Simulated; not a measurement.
**GePH₂ (quartet): one geometry, many settings at a displaced geometry (v1)**

What do other methods and options give for GePH₂ (quartet) at this geometry, and how long do they take?

Computed with an electronic-structure code, Gaussian basis. Level: the settings change from run to run.

21 further runs of the same task are left out: 13 that didn't finish, 8 set aside as unsound or not needed.

### Step 1. The system

The geometry is a PBE0/def2-TZVP stationary point (not a proven minimum) with its atoms shifted at random (size 0.040 Å). No spin-orbit coupling is included. The filled d shell of Ge may be among the frozen orbitals whatever the setting's name suggests; the logs give the count.

4 atoms, charge 0, spin multiplicity 4.

Atoms are counted from 1 here; the program's logs count them from 0.

Bond lengths: Ge1–P2 2.581 Å, P2–H3 1.491 Å, P2–H4 1.429 Å. Angles: Ge1–P2–H3 130.6°, Ge1–P2–H4 131.8°, H3–P2–H4 97.6°.

As a file:

```xyz
4
GeH2P
Ge    0.0003    0.0045    0.8245
P    -0.0005   -0.0116   -1.7566
H     0.0475    1.1134   -2.7333
H    -0.0553   -1.0809   -2.7035
```

### Step 2. HF/cc-pVDZ

Contents of in.yaml:

```yaml
crystal:
  periodic: [false, false, false]
  atoms:
    - {symbol: Ge, position_ang: [0.000326, 0.004509, 0.824464]}
    - {symbol: P, position_ang: [-0.000508, -0.011634, -1.756617]}
    - {symbol: H, position_ang: [0.047456, 1.113441, -2.733340]}
    - {symbol: H, position_ang: [-0.055320, -1.080903, -2.703538]}
basis:
  gaussian: {orbitals: cc-pVDZ}
magnetization: {spin_polarized: false, initial_magnetization: 3}
hamiltonian: {xc: hf}
scf: {lower_state_search: light}
output: {orbitals: {seedname: orbitals}}
```

Command:

```bash
$ dft run in.yaml --threads 1 --pin off --events-out ev --progress --plain --max-ram 2393MiB
```

Log:

```text
Functional definition: HF
  name "HF"
  cite "Fock, Z. Phys. 61, 126 (1930) doi:10.1007/BF01340294"
  parent pbe
  exchange = exact_x
  correlation = 0
610 factors; integrals over basis functions are off by at most 1.2e-3 eV
mean field evaluation 1: about -65773.2662 eV, gradient 1.0e1 eV
mean field evaluation 2: about -65773.2696 eV, gradient 1.0e1 eV
mean field evaluation 4: about -65773.9996 eV, gradient 1.2e0 eV
mean field evaluation 8: about -65774.0092 eV, gradient 6.9e-4 eV
mean field evaluation 16: about -65773.9296 eV, gradient 8.6e-1 eV
mean field evaluation 32: about -65772.4305 eV, gradient 6.3e0 eV
mean field -65774.00922492 eV, -2417.1502557911 hartree, gradient 1.4e-5 eV, S^2 3.750000; 1 other end points of the search recorded, 0 dependent functions left out
reference -65774.00922492 eV, -2417.1502557911 hartree; 26, 23 occupied and 29, 32 virtual orbitals, 610 factors
Total energy: -65774.00922492 eV, -2417.1502557911 hartree
```

Run time: 0.78 s. Hardware: 1 thread of Intel Xeon 6975P-C, shared host.

### Step 3. CCSD(T) on ROHF/cc-pVDZ

Changes to in.yaml since step 2:

```diff
@@ -10,4 +10,3 @@
 magnetization: {spin_polarized: false, initial_magnetization: 3}
-hamiltonian: {xc: hf}
-scf: {lower_state_search: light}
-output: {orbitals: {seedname: orbitals}}
+correlation: {method: ccsd_t, electrons: valence}
+output: {forces: true}
```

Same command.

Log (excerpt; [...] marks lines left out):

```text
Functional definition: HF
  name "HF"
  cite "Fock, Z. Phys. 61, 126 (1930) doi:10.1007/BF01340294"
  parent pbe
[...]
610 factors; integrals over basis functions are off by at most 1.2e-3 eV
[...]
mean field -65774.00922492 eV, -2417.1502557911 hartree, gradient 3.7e-6 eV, S^2 3.750000; 5 other end points of the search recorded, 0 dependent functions left out
determinant -65774.00922492 eV, -2417.1502557911 hartree, with singles and doubles -65780.02465931 eV, -2417.3713189276 hartree
determinant -65772.46583703 eV, -2417.0935373324 hartree, with singles and doubles -65778.62385166 eV, -2417.3198401959 hartree
determinant -65772.09257161 eV, -2417.0798200809 hartree, with singles and doubles -65778.23985857 eV, -2417.3057287101 hartree
determinant -65771.67071135 eV, -2417.0643170024 hartree, with singles and doubles -65777.77415947 eV, -2417.2886145839 hartree
14 core orbitals not correlated: weight in the atoms' cores, before any rotation towards them, 1.000 or more for the frozen orbitals, at most 0.000 for the correlated occupied ones
reference -65774.00922492 eV, -2417.1502557911 hartree; 12, 9 occupied and 29, 32 virtual orbitals, 610 factors
second order -4.86149619 eV of doubles, -0.12957245 eV of singles
cycle   1  -6.01530159 eV  change    1.3e-4 eV  update   5.4e-4
[...]
cycle  11  -6.01534589 eV  change   -8.3e-8 eV  update   4.6e-7
perturbative correction -0.17485052 eV, -0.0064256379 hartree
[...]
Total energy: -65780.19942133 eV, -2417.3777413131 hartree
Atom 0 at     0.000326     0.004509     0.824464 Å, force    -0.001791    -0.004107     0.560892 eV/Å
Atom 1 at    -0.000508    -0.011634    -1.756617 Å, force     0.042115     0.850893    -1.319415 eV/Å
Atom 2 at     0.047456     1.113441    -2.733340 Å, force    -0.040069    -0.887822     0.738129 eV/Å
Atom 3 at    -0.055320    -1.080903    -2.703538 Å, force    -0.000255     0.041035     0.020394 eV/Å
Dipole moment:    -0.001044    -0.011894    -0.655137 e Å
```

Wall time 8 s (1 thread of Intel Xeon 6975P-C, shared host).

From the report: correlation -6.1902 eV; T1 0.014; largest double amplitude 0.05.

### Step 4. BCCD on UHF/cc-pVDZ

Changes to in.yaml since step 3:

```diff
@@ -9,4 +9,4 @@
   gaussian: {orbitals: cc-pVDZ}
-magnetization: {spin_polarized: false, initial_magnetization: 3}
-correlation: {method: ccsd_t, electrons: valence}
-output: {forces: true}
+magnetization: {spin_polarized: true, initial_magnetization: 3}
+correlation: {method: bccd, electrons: outside_noble_gas}
+accuracy: high
```

Launched as before.

Log (excerpt; [...] marks lines left out):

```text
Functional definition: HF
  name "HF"
  cite "Fock, Z. Phys. 61, 126 (1930) doi:10.1007/BF01340294"
  parent pbe
[...]
1110 factors; integrals over basis functions are off by at most 4.6e-9 eV
[...]
mean field -65774.24823736 eV, -2417.1590393364 hartree, gradient 2.2e-8 eV, S^2 3.793700; 4 other end points of the search recorded, 0 dependent functions left out
determinant -65774.24823736 eV, -2417.1590393364 hartree, with singles and doubles -65779.59057439 eV, -2417.3553666008 hartree
determinant -65772.70185760 eV, -2417.1022109281 hartree, with singles and doubles -65778.19228674 eV, -2417.3039804776 hartree
determinant -65772.34722783 eV, -2417.0891785245 hartree, with singles and doubles -65777.80827305 eV, -2417.2898682348 hartree
19 core orbitals not correlated: weight in the atoms' cores, before any rotation towards them, 1.000 or more for the frozen orbitals, at most 0.000 for the correlated occupied ones
reference -65774.24823736 eV, -2417.1590393364 hartree; 7, 4 occupied and 29, 32 virtual orbitals, 1110 factors
second order -4.26501393 eV of doubles, -0.00000000 eV of singles
cycle   1  -5.33933406 eV  change    3.0e-3 eV  update   5.7e-3
[...]
cycle  27  -5.33750984 eV  change  -6.7e-11 eV  update  9.6e-10
Total energy: -65779.58574721 eV, -2417.3551892052 hartree
```

Wall time 4.7 s (1 thread of Intel Xeon 6975P-C, shared host).

From the report: ⟨S²⟩ of the determinant 3.794 (pure quartet: 3.75); correlation -5.3375 eV; largest double amplitude 0.05.

### Step 5. All runs side by side

Where basis and cores are those of an earlier UCCSDT(Q)/cc-pVDZ run (-65779.7776 eV), and the state is the same kind, the miss against it is given.

```csv
level,correlated,functions,energy (eV),from UCCSDT(Q) (meV),time
HF/cc-pVDZ,,55,-65774.0092,5768.3,0.78 s
CCSD(T) on ROHF/cc-pVDZ,valence,55,-65780.1994,,8 s
BCCD on UHF/cc-pVDZ,outside noble gas,55,-65779.5857,191.8,4.7 s
```

### Step 6. Outcome

| quantity | value |
| --- | --- |
| runs | 3 |
| quickest | HF/cc-pVDZ, 0.78 s |
| slowest | CCSD(T) on ROHF/cc-pVDZ, 8 s |

In words: Total energies in different bases, with other cores or another treatment of relativity can't be set against each other. CCSD(T) on ROHF/cc-pVDZ took 10 times as long as HF/cc-pVDZ; the jobs differ in more than the method. Hartree-Fock, CASSCF and CASCI lack dynamic correlation by design.
